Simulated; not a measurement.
**GaAs+ (quartet): inputs that go wrong at distance Ga1–As2 = 3.256 Å**

3 inputs are run for GaAs+ (quartet) as typed; the log has to tell whether the result can be used and what must change.

Computed with an electronic-structure code, Gaussian basis. Level: the settings change from run to run.

18 further runs of the same task are left out: 1 for a known fault of the program, 15 that didn't finish, 2 set aside as unsound or not needed. Runs told in other sessions of the task aren't counted.

## 1. What is computed

The geometry derives from a PBE0/def2-TZVP stationary point (not a proven minimum). One bond is set to the value named and the two fragments are kept rigid. No spin-orbit coupling is included. The filled d shell of Ga, As may be among the frozen orbitals whatever the setting's name suggests.

2 atoms, charge 1, spin multiplicity 4.

Atoms are counted from 1 here; the program's logs count them from 0.

No contacts short enough for the rule that draws bonds.

## 2. Attempt 1

Contents of in.yaml:

```yaml
crystal:
  periodic: [false, false, false]
  atoms:
    - {symbol: Ga, position_ang: [0.000000, 0.000000, 0.000000]}
    - {symbol: As, position_ang: [0.000000, 0.000000, 3.256000]}
basis:
  gaussian: {orbitals: cc-pVDZ}
total_charge: 1
magnetization: {spin_polarized: false, initial_magnetization: 3}
correlation: {method: fic_mrcisd_q, electrons: outside_noble_gas}
accuracy: high
```

Command:

```sh
$ dft run in.yaml --threads 1 --pin off --events-out ev --progress --plain --max-ram 2393MiB
```

Output:

```text
Error: this correlation method needs an active space: name one as the reference
```

Wall time 0.03 s (1 thread of Arm Neoverse V1, shared host).

What is wrong: The run was refused. This method needs an active space and has none. To mend it, add an active_space block.

## 3. Attempt 2

Contents of in.yaml:

```yaml
crystal:
  periodic: [false, false, false]
  atoms:
    - {symbol: Ga, position_ang: [0.000000, 0.000000, 0.000000]}
    - {symbol: As, position_ang: [0.000000, 0.000000, 3.256000]}
basis:
  gaussian: {orbitals: 6-31G}
total_charge: 1
magnetization: {spin_polarized: false, initial_magnetization: 3}
correlation: {method: fic_mrcisd_q, electrons: valence, active_space: {window: {electrons: 5, orbitals: 5}, states: [{multiplicity: 4, irrep: T2g, weights: [1]}]}}
accuracy: high
```

Same command.

Output:

```text
Functional definition: HF
  name "HF"
  cite "Fock, Z. Phys. 61, 126 (1930) doi:10.1007/BF01340294"
  parent pbe
  exchange = exact_x
  correlation = 0
821 factors; integrals over basis functions are off by at most 2.6e-8 eV
mean field evaluation 1: about -113104.9770 eV, gradient 9.5e0 eV
mean field evaluation 2: about -113104.9944 eV, gradient 9.4e0 eV
mean field evaluation 4: about -113105.7452 eV, gradient 1.3e0 eV
mean field evaluation 8: about -113105.7698 eV, gradient 1.8e-1 eV
mean field evaluation 16: about -113105.7703 eV, gradient 4.3e-8 eV
mean field -113105.77026367 eV, -4156.5603913452 hartree, gradient 4.3e-8 eV, S^2 3.750000; 0 other end points of the search recorded, 0 dependent functions left out
reference -113105.77026367 eV, -4156.5603913452 hartree; 33, 30 occupied and 25, 28 virtual orbitals, 821 factors
Error: the irrep T2g is not accepted for these orbitals, which take A1, B1, B2, A2, or 1 to 4
```

Run time: 1.3 s. Hardware: 1 thread of Arm Neoverse V1, shared host.

What is wrong: The run stopped with an error. The symmetry label isn't among those of the (sub)group in which the program labels its orbitals. Fix: name an irrep that the log lists.

## 4. Attempt 3

Contents of in.yaml:

```yaml
crystal:
  periodic: [false, false, false]
  atoms:
    - {symbol: Ga, position_ang: [0.000000, 0.000000, 0.000000]}
    - {symbol: As, position_ang: [0.000000, 0.000000, 3.256000]}
basis:
  gaussian: {orbitals: "6-31G*"}
total_charge: 1
magnetization: {spin_polarized: false, initial_magnetization: 3}
correlation: {active_space: {window: {electrons: 5, orbitals: 5}, places: [1, 2]}}
accuracy: high
```

The command is unchanged.

Output:

```text
Error: invalid value for `correlation.active_space`: name one of window, places and ras
```

Run time: 0.03 s. Hardware: 1 thread of Arm Neoverse V1, shared host.

Diagnosis: The run was refused. The active space is defined twice. Fix: keep one definition.

## 5. Summary

```csv
attempt,level,ended,cause,time
1,'fic_mrcisd_q'/cc-pVDZ,refused,this method needs an active space and has none,0.03 s
2,"MRCISD+Q(5,5)/6-31G",stopped by an error,the symmetry label isn't among those of the (sub)group in which the program labels its orbitals,1.3 s
3,"CASSCF(5,5)/6-31G*",refused,the active space is defined twice,0.03 s
```

2 refused, 1 stopped by an error.
